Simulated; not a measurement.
# H2BrO (doublet): PBE0, B3LYP, wB97M-V over a scan of the distance Br1–H2 along a hydrogen transfer, cc-pVDZ

Aim: run H2BrO (doublet) with these functionals over a scan of the distance Br1–H2 along a hydrogen transfer, and hold them against the top wave-function level at the same points.

Computed with an electronic-structure code, Gaussian basis. Level: cc-pVDZ, all electrons in the functionals.

To be run: PBE0, B3LYP, wB97M-V, at 1.321 Å; 1.421 Å; 1.519 Å; 1.616 Å; 1.714 Å; 1.812 Å; 1.910 Å; 2.008 Å; 2.106 Å.

13 further runs of the same task are left out: 6 for a known fault of the program, 6 that didn't finish, 1 set aside as unsound or not needed.

## (1) The geometry

The geometry derives from fragments relaxed apart (PBE0/def2-TZVP) and kept rigid, so it is no stationary point. A hydrogen atom is moved between rigid fragments. No spin-orbit coupling is included. The filled d shell of Br may be among the frozen orbitals whatever the setting's name suggests; the logs give the count.

4 atoms, charge 0, spin multiplicity 2.

Atoms are counted from 1 here; the program's logs count them from 0.

Bond lengths: Br1–H2 1.421 Å, O3–H4 0.973 Å.

No dispersion term is added; wB97M-V holds VV10 nonlocal correlation. B3LYP takes the VWN-RPA correlation.

The geometry shown and the zero of energy belong to the point 1.421 Å. The yardstick, UCCSDT(Q), and other wave-function levels (R restricted, U unrestricted, valence and pair active spaces) come from earlier runs.

## (2) PBE0, 1.321 Å

Input file in.yaml:

```yaml
crystal:
  periodic: [false, false, false]
  atoms:
    - {symbol: Br, position_ang: [-1.941215, 0.234988, 0.000000]}
    - {symbol: H, position_ang: [-0.620215, 0.234988, 0.000000]}
    - {symbol: O, position_ang: [1.154785, 0.234988, 0.000000]}
    - {symbol: H, position_ang: [1.406644, -0.704963, 0.000000]}
basis:
  gaussian: {orbitals: cc-pVDZ}
magnetization: {spin_polarized: true, initial_magnetization: 1}
hamiltonian: {xc: {name: PBE0}}
output: {forces: true, orbitals: {seedname: orbitals}}
```

On the command line:

```
$ dft run in.yaml --threads 1 --pin off --events-out ev --progress --plain --max-ram 2393MiB
```

The program printed (excerpt; [...] marks lines left out):

```text
Functional definition: PBE0
  name "PBE0"
  cite "Adamo & Barone, J. Chem. Phys. 110, 6158 (1999) doi:10.1063/1.478522"
  cite "Perdew, Burke & Ernzerhof, Phys. Rev. Lett. 77, 3865 (1996) doi:10.1103/PhysRevLett.77.3865"
  parent pbe
[...]
531 factors; integrals over basis functions are off by at most 1.5e-3 eV
[...]
mean field -72112.40522474 eV, -2650.0820124655 hartree, gradient 1.4e-7 eV, S^2 0.752324; 1 other end points of the search recorded, 0 dependent functions left out
[...]
reference -72112.40523942 eV, -2650.0820130050 hartree; 23, 22 occupied and 28, 29 virtual orbitals, 531 factors
Total energy: -72112.40523942 eV, -2650.0820130050 hartree
Atom 0 at    -1.941215     0.234988     0.000000 Å, force    -4.369447    -0.032846    -0.000000 eV/Å
Atom 1 at    -0.620215     0.234988     0.000000 Å, force     3.895972     0.077108     0.000000 eV/Å
Atom 2 at     1.154785     0.234988     0.000000 Å, force     0.331831     0.344704    -0.000000 eV/Å
Atom 3 at     1.406644    -0.704963     0.000000 Å, force     0.141644    -0.388966     0.000000 eV/Å
Dipole moment:     0.536605    -0.341388     0.000000 e Å
```

Wall time 5.5 s (1 thread of Arm Neoverse V1, shared host).

From the report: ⟨S²⟩ of the determinant 0.752 (pure doublet: 0.75).

## (3) PBE0, 1.421 Å

Input file in.yaml:

```yaml
crystal:
  periodic: [false, false, false]
  atoms:
    - {symbol: Br, position_ang: [-1.966115, 0.234988, 0.000000]}
    - {symbol: H, position_ang: [-0.545515, 0.234988, 0.000000]}
    - {symbol: O, position_ang: [1.129885, 0.234988, 0.000000]}
    - {symbol: H, position_ang: [1.381744, -0.704963, 0.000000]}
basis:
  gaussian: {orbitals: cc-pVDZ}
magnetization: {spin_polarized: true, initial_magnetization: 1}
hamiltonian: {xc: {name: PBE0}}
output: {forces: true, orbitals: {seedname: orbitals}}
```

Same command.

The program printed:

```text
Functional definition: PBE0
  name "PBE0"
  cite "Adamo & Barone, J. Chem. Phys. 110, 6158 (1999) doi:10.1063/1.478522"
  cite "Perdew, Burke & Ernzerhof, Phys. Rev. Lett. 77, 3865 (1996) doi:10.1103/PhysRevLett.77.3865"
  parent pbe
  parameter a = 0.25
  parameter kappa = 0.804
  parameter beta = 0.06672455060314922
  exchange = (1 - a)*pbe_x(kappa = kappa, mu = beta*pi^2/3) + a*exact_x
  correlation = pbe_c(beta = beta)
533 factors; integrals over basis functions are off by at most 1.5e-3 eV
mean field evaluation 1: about -72101.6776 eV, gradient 4.2e1 eV
mean field evaluation 2: about -72043.7909 eV, gradient 1.0e2 eV
mean field evaluation 4: about -72112.1188 eV, gradient 9.7e0 eV
mean field evaluation 8: about -72112.6138 eV, gradient 7.5e-1 eV
mean field evaluation 16: about -72112.6168 eV, gradient 1.2e-4 eV
mean field evaluation 32: about -72112.6168 eV, gradient 3.8e-6 eV
mean field -72112.61678551 eV, -2650.0897871804 hartree, gradient 3.8e-6 eV, S^2 0.752454; 1 other end points of the search recorded, 0 dependent functions left out
the calculation of the forces begins
reference -72112.61680012 eV, -2650.0897877173 hartree; 23, 22 occupied and 28, 29 virtual orbitals, 533 factors
Total energy: -72112.61680012 eV, -2650.0897877173 hartree
Atom 0 at    -1.966115     0.234988     0.000000 Å, force    -1.116463    -0.036882    -0.000000 eV/Å
Atom 1 at    -0.545515     0.234988     0.000000 Å, force     0.647813     0.083018     0.000000 eV/Å
Atom 2 at     1.129885     0.234988     0.000000 Å, force     0.329017     0.376109    -0.000000 eV/Å
Atom 3 at     1.381744    -0.704963     0.000000 Å, force     0.139633    -0.422245     0.000000 eV/Å
Dipole moment:     0.619406    -0.345094     0.000000 e Å
```

It took 3.9 s on 1 thread of Arm Neoverse V1, shared host.

From the report: ⟨S²⟩ of the determinant 0.752 (pure doublet: 0.75).

## (4) PBE0, 1.519 Å

Input file in.yaml:

```yaml
crystal:
  periodic: [false, false, false]
  atoms:
    - {symbol: Br, position_ang: [-1.990715, 0.234988, 0.000000]}
    - {symbol: H, position_ang: [-0.471715, 0.234988, 0.000000]}
    - {symbol: O, position_ang: [1.105285, 0.234988, 0.000000]}
    - {symbol: H, position_ang: [1.357144, -0.704963, 0.000000]}
basis:
  gaussian: {orbitals: cc-pVDZ}
magnetization: {spin_polarized: true, initial_magnetization: 1}
hamiltonian: {xc: {name: PBE0}}
output: {orbitals: {seedname: orbitals}}
```

Same command.

The program printed (excerpt; [...] marks lines left out):

```text
Functional definition: PBE0
  name "PBE0"
  cite "Adamo & Barone, J. Chem. Phys. 110, 6158 (1999) doi:10.1063/1.478522"
  cite "Perdew, Burke & Ernzerhof, Phys. Rev. Lett. 77, 3865 (1996) doi:10.1103/PhysRevLett.77.3865"
  parent pbe
[...]
531 factors; integrals over basis functions are off by at most 1.5e-3 eV
[...]
mean field -72112.58491364 eV, -2650.0886159107 hartree, gradient 3.0e-6 eV, S^2 0.752644; 3 other end points of the search recorded, 0 dependent functions left out
reference -72112.58492819 eV, -2650.0886164454 hartree; 23, 22 occupied and 28, 29 virtual orbitals, 531 factors
Total energy: -72112.58492819 eV, -2650.0886164454 hartree
```

Run time: 4.7 s. Hardware: 1 thread of Arm Neoverse V1, shared host.

From the report: ⟨S²⟩ of the determinant 0.753 (pure doublet: 0.75).

From 1.421 Å: +0.7 kcal/mol.

Orbitals, density, ELF and potential are computed afterwards from the orbital file.

Frontier orbitals at PBE0/cc-pVDZ (alpha spin), with the share of their density that lies nearest to each atom:

```
orbital  energy (eV)                    lies on
   HOMO        -7.75           Br1 92 %; H2 8 %
   LUMO         0.64  H4 61 %; O3 19 %; H2 11 %
```

ELF in a plane through or near 4 of the atoms.

Values, 10 rows by 14 columns:
```
0.00 0.00 0.00 0.00 0.00 0.00 0.00 0.00 0.00 0.00 0.00 0.00 0.00 0.00
0.00 0.00 0.00 0.00 0.00 0.00 0.00 0.00 0.02 0.15 0.16 0.06 0.00 0.00
0.00 0.00 0.00 0.00 0.13 0.12 0.00 0.03 0.30 0.70 0.73 0.50 0.08 0.00
0.00 0.00 0.00 0.28 0.85 0.84 0.08 0.06 0.44 0.83 0.83 0.76 0.21 0.01
0.00 0.00 0.00 0.43 0.95 0.96 0.39 0.40 0.77 0.27 0.36 0.68 0.30 0.02
0.00 0.00 0.00 0.14 0.76 0.55 0.89 0.60 0.95 0.32 0.35 0.71 0.40 0.03
0.00 0.00 0.00 0.24 0.88 0.84 0.87 0.20 0.67 0.72 0.85 0.84 0.37 0.01
0.00 0.00 0.00 0.13 0.72 0.80 0.48 0.03 0.10 0.53 0.74 0.63 0.19 0.00
0.00 0.00 0.00 0.00 0.05 0.08 0.02 0.00 0.01 0.10 0.19 0.10 0.00 0.00
0.00 0.00 0.00 0.00 0.00 0.00 0.00 0.00 0.00 0.00 0.00 0.00 0.00 0.00
```
The map spans 9.2 Å across and 6.1 Å up, centred on the molecule. Atoms in the plane (x, y in Å): Br1 (2.0, 0.1), H2 (0.5, -0.1), O3 (-1.0, -0.4), H4 (-1.5, 0.4).

On the surface of density 0.002 e/bohr³ the electrostatic potential runs from -1.01 V near Br1 to 3.28 V near H4.

The spin density lies nearest to O3 90 %; H4 7 %.

## (5) PBE0, 1.616 Å

Input file in.yaml:

```yaml
crystal:
  periodic: [false, false, false]
  atoms:
    - {symbol: Br, position_ang: [-2.014965, 0.234988, 0.000000]}
    - {symbol: H, position_ang: [-0.398965, 0.234988, 0.000000]}
    - {symbol: O, position_ang: [1.081035, 0.234988, 0.000000]}
    - {symbol: H, position_ang: [1.332894, -0.704963, 0.000000]}
basis:
  gaussian: {orbitals: cc-pVDZ}
magnetization: {spin_polarized: true, initial_magnetization: 1}
hamiltonian: {xc: {name: PBE0}}
output: {orbitals: {seedname: orbitals}}
```

Launched as before.

The program printed (excerpt; [...] marks lines left out):

```text
Functional definition: PBE0
  name "PBE0"
  cite "Adamo & Barone, J. Chem. Phys. 110, 6158 (1999) doi:10.1063/1.478522"
  cite "Perdew, Burke & Ernzerhof, Phys. Rev. Lett. 77, 3865 (1996) doi:10.1103/PhysRevLett.77.3865"
  parent pbe
[...]
531 factors; integrals over basis functions are off by at most 1.6e-3 eV
[...]
mean field -72112.46857877 eV, -2650.0843406831 hartree, gradient 2.6e-6 eV, S^2 0.755489; 10 other end points of the search recorded, 0 dependent functions left out
reference -72112.46859340 eV, -2650.0843412207 hartree; 23, 22 occupied and 28, 29 virtual orbitals, 531 factors
Total energy: -72112.46859340 eV, -2650.0843412207 hartree
```

Run time: 10 s. Hardware: 1 thread of Arm Neoverse V1, shared host.

From the report: ⟨S²⟩ of the determinant 0.755 (pure doublet: 0.75).

From 1.421 Å: +3.4 kcal/mol.

## (6) PBE0, 1.714 Å

Input file in.yaml:

```yaml
crystal:
  periodic: [false, false, false]
  atoms:
    - {symbol: Br, position_ang: [-2.039465, 0.234988, 0.000000]}
    - {symbol: H, position_ang: [-0.325465, 0.234988, 0.000000]}
    - {symbol: O, position_ang: [1.056535, 0.234988, 0.000000]}
    - {symbol: H, position_ang: [1.308394, -0.704963, 0.000000]}
basis:
  gaussian: {orbitals: cc-pVDZ}
magnetization: {spin_polarized: true, initial_magnetization: 1}
hamiltonian: {xc: {name: PBE0}}
output: {orbitals: {seedname: orbitals}}
```

Launched as before.

The program printed (excerpt; [...] marks lines left out):

```text
Functional definition: PBE0
  name "PBE0"
  cite "Adamo & Barone, J. Chem. Phys. 110, 6158 (1999) doi:10.1063/1.478522"
  cite "Perdew, Burke & Ernzerhof, Phys. Rev. Lett. 77, 3865 (1996) doi:10.1103/PhysRevLett.77.3865"
  parent pbe
[...]
532 factors; integrals over basis functions are off by at most 1.8e-3 eV
[...]
mean field -72112.42567543 eV, -2650.0827640142 hartree, gradient 3.2e-6 eV, S^2 0.765042; 10 other end points of the search recorded, 0 dependent functions left out
reference -72112.42569014 eV, -2650.0827645548 hartree; 23, 22 occupied and 28, 29 virtual orbitals, 532 factors
Total energy: -72112.42569014 eV, -2650.0827645548 hartree
```

Wall time 11 s (1 thread of Arm Neoverse V1, shared host).

From the report: ⟨S²⟩ of the determinant 0.765 (pure doublet: 0.75).

From 1.421 Å: +4.4 kcal/mol.

## (7) PBE0, 1.812 Å

Input file in.yaml:

```yaml
crystal:
  periodic: [false, false, false]
  atoms:
    - {symbol: Br, position_ang: [-2.063965, 0.234988, 0.000000]}
    - {symbol: H, position_ang: [-0.251965, 0.234988, 0.000000]}
    - {symbol: O, position_ang: [1.032035, 0.234988, 0.000000]}
    - {symbol: H, position_ang: [1.283894, -0.704963, 0.000000]}
basis:
  gaussian: {orbitals: cc-pVDZ}
magnetization: {spin_polarized: true, initial_magnetization: 1}
hamiltonian: {xc: {name: PBE0}}
output: {forces: true, orbitals: {seedname: orbitals}}
```

Same command.

The program printed:

```text
Functional definition: PBE0
  name "PBE0"
  cite "Adamo & Barone, J. Chem. Phys. 110, 6158 (1999) doi:10.1063/1.478522"
  cite "Perdew, Burke & Ernzerhof, Phys. Rev. Lett. 77, 3865 (1996) doi:10.1103/PhysRevLett.77.3865"
  parent pbe
  parameter a = 0.25
  parameter kappa = 0.804
  parameter beta = 0.06672455060314922
  exchange = (1 - a)*pbe_x(kappa = kappa, mu = beta*pi^2/3) + a*exact_x
  correlation = pbe_c(beta = beta)
534 factors; integrals over basis functions are off by at most 1.8e-3 eV
mean field evaluation 1: about -72106.7715 eV, gradient 3.6e1 eV
mean field evaluation 2: about -72079.2156 eV, gradient 8.2e1 eV
mean field evaluation 4: about -72109.3886 eV, gradient 2.3e1 eV
mean field evaluation 8: about -72112.4161 eV, gradient 2.0e0 eV
mean field evaluation 16: about -72112.4820 eV, gradient 3.6e-3 eV
mean field evaluation 32: about -72112.5471 eV, gradient 6.5e-1 eV
mean field evaluation 64: about -72112.4372 eV, gradient 9.2e-1 eV
mean field -72112.55322184 eV, -2650.0874512585 hartree, gradient 2.6e-8 eV, S^2 0.767546; 5 other end points of the search recorded, 0 dependent functions left out
the calculation of the forces begins
reference -72112.55323663 eV, -2650.0874518021 hartree; 23, 22 occupied and 28, 29 virtual orbitals, 534 factors
Total energy: -72112.55323663 eV, -2650.0874518021 hartree
Atom 0 at    -2.063965     0.234988     0.000000 Å, force     1.033955    -0.120944     0.000000 eV/Å
Atom 1 at    -0.251965     0.234988     0.000000 Å, force     2.221332     0.139527     0.000000 eV/Å
Atom 2 at     1.032035     0.234988     0.000000 Å, force    -3.075843     0.087123     0.000000 eV/Å
Atom 3 at     1.283894    -0.704963     0.000000 Å, force    -0.179444    -0.105705    -0.000000 eV/Å
Dipole moment:     0.144147    -0.317596     0.000000 e Å
```

Wall time 10 s (1 thread of Arm Neoverse V1, shared host).

From the report: ⟨S²⟩ of the determinant 0.768 (pure doublet: 0.75).

From 1.421 Å: +1.5 kcal/mol.

## (8) PBE0, 1.910 Å

Input file in.yaml:

```yaml
crystal:
  periodic: [false, false, false]
  atoms:
    - {symbol: Br, position_ang: [-2.088465, 0.234988, 0.000000]}
    - {symbol: H, position_ang: [-0.178465, 0.234988, 0.000000]}
    - {symbol: O, position_ang: [1.007535, 0.234988, 0.000000]}
    - {symbol: H, position_ang: [1.259394, -0.704963, 0.000000]}
basis:
  gaussian: {orbitals: cc-pVDZ}
magnetization: {spin_polarized: true, initial_magnetization: 1}
hamiltonian: {xc: {name: PBE0}}
output: {orbitals: {seedname: orbitals}}
```

Same command.

The program printed (excerpt; [...] marks lines left out):

```text
Functional definition: PBE0
  name "PBE0"
  cite "Adamo & Barone, J. Chem. Phys. 110, 6158 (1999) doi:10.1063/1.478522"
  cite "Perdew, Burke & Ernzerhof, Phys. Rev. Lett. 77, 3865 (1996) doi:10.1103/PhysRevLett.77.3865"
  parent pbe
[...]
532 factors; integrals over basis functions are off by at most 1.7e-3 eV
[...]
mean field -72112.84031260 eV, -2650.0980016491 hartree, gradient 5.6e-6 eV, S^2 0.760939; 5 other end points of the search recorded, 0 dependent functions left out
reference -72112.84032744 eV, -2650.0980021947 hartree; 23, 22 occupied and 28, 29 virtual orbitals, 532 factors
Total energy: -72112.84032744 eV, -2650.0980021947 hartree
```

It took 9 s on 1 thread of Arm Neoverse V1, shared host.

From the report: ⟨S²⟩ of the determinant 0.761 (pure doublet: 0.75).

From 1.421 Å: -5.2 kcal/mol.

## (9) PBE0, 2.008 Å

Input file in.yaml:

```yaml
crystal:
  periodic: [false, false, false]
  atoms:
    - {symbol: Br, position_ang: [-2.112965, 0.234988, 0.000000]}
    - {symbol: H, position_ang: [-0.104965, 0.234988, 0.000000]}
    - {symbol: O, position_ang: [0.983035, 0.234988, 0.000000]}
    - {symbol: H, position_ang: [1.234894, -0.704963, 0.000000]}
basis:
  gaussian: {orbitals: cc-pVDZ}
magnetization: {spin_polarized: true, initial_magnetization: 1}
hamiltonian: {xc: {name: PBE0}}
output: {orbitals: {seedname: orbitals}}
```

The command is unchanged.

The program printed (excerpt; [...] marks lines left out):

```text
Functional definition: PBE0
  name "PBE0"
  cite "Adamo & Barone, J. Chem. Phys. 110, 6158 (1999) doi:10.1063/1.478522"
  cite "Perdew, Burke & Ernzerhof, Phys. Rev. Lett. 77, 3865 (1996) doi:10.1103/PhysRevLett.77.3865"
  parent pbe
[...]
531 factors; integrals over basis functions are off by at most 1.6e-3 eV
[...]
mean field -72113.21290020 eV, -2650.1116939912 hartree, gradient 9.6e-6 eV, S^2 0.751971; 2 other end points of the search recorded, 0 dependent functions left out
reference -72113.21291554 eV, -2650.1116945547 hartree; 23, 22 occupied and 28, 29 virtual orbitals, 531 factors
Total energy: -72113.21291554 eV, -2650.1116945547 hartree
```

Wall time 4 s (1 thread of Arm Neoverse V1, shared host).

From the report: ⟨S²⟩ of the determinant 0.752 (pure doublet: 0.75).

From 1.421 Å: -13.7 kcal/mol.

## (10) PBE0, 2.106 Å

Input file in.yaml:

```yaml
crystal:
  periodic: [false, false, false]
  atoms:
    - {symbol: Br, position_ang: [-2.137465, 0.234988, 0.000000]}
    - {symbol: H, position_ang: [-0.031465, 0.234988, 0.000000]}
    - {symbol: O, position_ang: [0.958535, 0.234988, 0.000000]}
    - {symbol: H, position_ang: [1.210394, -0.704963, 0.000000]}
basis:
  gaussian: {orbitals: cc-pVDZ}
magnetization: {spin_polarized: true, initial_magnetization: 1}
hamiltonian: {xc: {name: PBE0}}
output: {forces: true, orbitals: {seedname: orbitals}}
```

Launched as before.

The program printed:

```text
Functional definition: PBE0
  name "PBE0"
  cite "Adamo & Barone, J. Chem. Phys. 110, 6158 (1999) doi:10.1063/1.478522"
  cite "Perdew, Burke & Ernzerhof, Phys. Rev. Lett. 77, 3865 (1996) doi:10.1103/PhysRevLett.77.3865"
  parent pbe
  parameter a = 0.25
  parameter kappa = 0.804
  parameter beta = 0.06672455060314922
  exchange = (1 - a)*pbe_x(kappa = kappa, mu = beta*pi^2/3) + a*exact_x
  correlation = pbe_c(beta = beta)
531 factors; integrals over basis functions are off by at most 1.4e-3 eV
mean field evaluation 1: about -72109.6645 eV, gradient 3.3e1 eV
mean field evaluation 2: about -72092.7783 eV, gradient 6.6e1 eV
mean field evaluation 4: about -72113.3375 eV, gradient 3.9e0 eV
mean field evaluation 8: about -72113.4728 eV, gradient 4.5e-1 eV
mean field evaluation 16: about -72113.4738 eV, gradient 1.6e-4 eV
mean field evaluation 32: about -72113.4069 eV, gradient 2.3e0 eV
mean field -72113.47380826 eV, -2650.1212821854 hartree, gradient 7.0e-7 eV, S^2 0.751936; 4 other end points of the search recorded, 0 dependent functions left out
the calculation of the forces begins
reference -72113.47382381 eV, -2650.1212827570 hartree; 23, 22 occupied and 28, 29 virtual orbitals, 531 factors
Total energy: -72113.47382381 eV, -2650.1212827570 hartree
Atom 0 at    -2.137465     0.234988     0.000000 Å, force    -0.511506    -0.009814    -0.000000 eV/Å
Atom 1 at    -0.031465     0.234988     0.000000 Å, force     1.167573    -0.139387    -0.000000 eV/Å
Atom 2 at     0.958535     0.234988     0.000000 Å, force    -0.383390    -0.199910     0.000000 eV/Å
Atom 3 at     1.210394    -0.704963     0.000000 Å, force    -0.272677     0.349111    -0.000000 eV/Å
Dipole moment:    -0.181022    -0.314795     0.000000 e Å
```

Wall time 4.9 s (1 thread of Arm Neoverse V1, shared host).

From the report: ⟨S²⟩ of the determinant 0.752 (pure doublet: 0.75).

From 1.421 Å: -19.8 kcal/mol.

## (11) B3LYP, 1.321 Å

Input file in.yaml:

```yaml
crystal:
  periodic: [false, false, false]
  atoms:
    - {symbol: Br, position_ang: [-1.941215, 0.234988, 0.000000]}
    - {symbol: H, position_ang: [-0.620215, 0.234988, 0.000000]}
    - {symbol: O, position_ang: [1.154785, 0.234988, 0.000000]}
    - {symbol: H, position_ang: [1.406644, -0.704963, 0.000000]}
basis:
  gaussian: {orbitals: cc-pVDZ}
magnetization: {spin_polarized: true, initial_magnetization: 1}
hamiltonian: {xc: {name: B3LYP}}
```

Launched as before.

The program printed (excerpt; [...] marks lines left out):

```text
Functional definition: B3LYP
  name "B3LYP"
  cite "Stephens, Devlin, Chabalowski & Frisch, J. Phys. Chem. 98, 11623 (1994) doi:10.1021/j100096a001"
  cite "Becke, Phys. Rev. A 38, 3098 (1988) doi:10.1103/PhysRevA.38.3098"
  cite "Lee, Yang & Parr, Phys. Rev. B 37, 785 (1988) doi:10.1103/PhysRevB.37.785"
  cite "Vosko, Wilk & Nusair, Can. J. Phys. 58, 1200 (1980) doi:10.1139/p80-159"
[...]
531 factors; integrals over basis functions are off by at most 1.5e-3 eV
[...]
mean field -72123.48604156 eV, -2650.4892249726 hartree, gradient 1.1e-6 eV, S^2 0.752158; 1 other end points of the search recorded, 0 dependent functions left out
reference -72123.48619722 eV, -2650.4892306930 hartree; 23, 22 occupied and 28, 29 virtual orbitals, 531 factors
Total energy: -72123.48619722 eV, -2650.4892306930 hartree
```

Run time: 3.5 s. Hardware: 1 thread of Arm Neoverse V1, shared host.

From the report: ⟨S²⟩ of the determinant 0.752 (pure doublet: 0.75).

## (12) B3LYP, 1.421 Å

Input file in.yaml:

```yaml
crystal:
  periodic: [false, false, false]
  atoms:
    - {symbol: Br, position_ang: [-1.966115, 0.234988, 0.000000]}
    - {symbol: H, position_ang: [-0.545515, 0.234988, 0.000000]}
    - {symbol: O, position_ang: [1.129885, 0.234988, 0.000000]}
    - {symbol: H, position_ang: [1.381744, -0.704963, 0.000000]}
basis:
  gaussian: {orbitals: cc-pVDZ}
magnetization: {spin_polarized: true, initial_magnetization: 1}
hamiltonian: {xc: {name: B3LYP}}
```

Same command.

The program printed (excerpt; [...] marks lines left out):

```text
Functional definition: B3LYP
  name "B3LYP"
  cite "Stephens, Devlin, Chabalowski & Frisch, J. Phys. Chem. 98, 11623 (1994) doi:10.1021/j100096a001"
  cite "Becke, Phys. Rev. A 38, 3098 (1988) doi:10.1103/PhysRevA.38.3098"
  cite "Lee, Yang & Parr, Phys. Rev. B 37, 785 (1988) doi:10.1103/PhysRevB.37.785"
  cite "Vosko, Wilk & Nusair, Can. J. Phys. 58, 1200 (1980) doi:10.1139/p80-159"
[...]
533 factors; integrals over basis functions are off by at most 1.5e-3 eV
[...]
mean field -72123.70706098 eV, -2650.4973472864 hartree, gradient 7.1e-6 eV, S^2 0.752297; 5 other end points of the search recorded, 0 dependent functions left out
reference -72123.70721598 eV, -2650.4973529827 hartree; 23, 22 occupied and 28, 29 virtual orbitals, 533 factors
Total energy: -72123.70721598 eV, -2650.4973529827 hartree
```

Wall time 7 s (1 thread of Arm Neoverse V1, shared host).

From the report: ⟨S²⟩ of the determinant 0.752 (pure doublet: 0.75).

(Continued in part 2 of 3.)
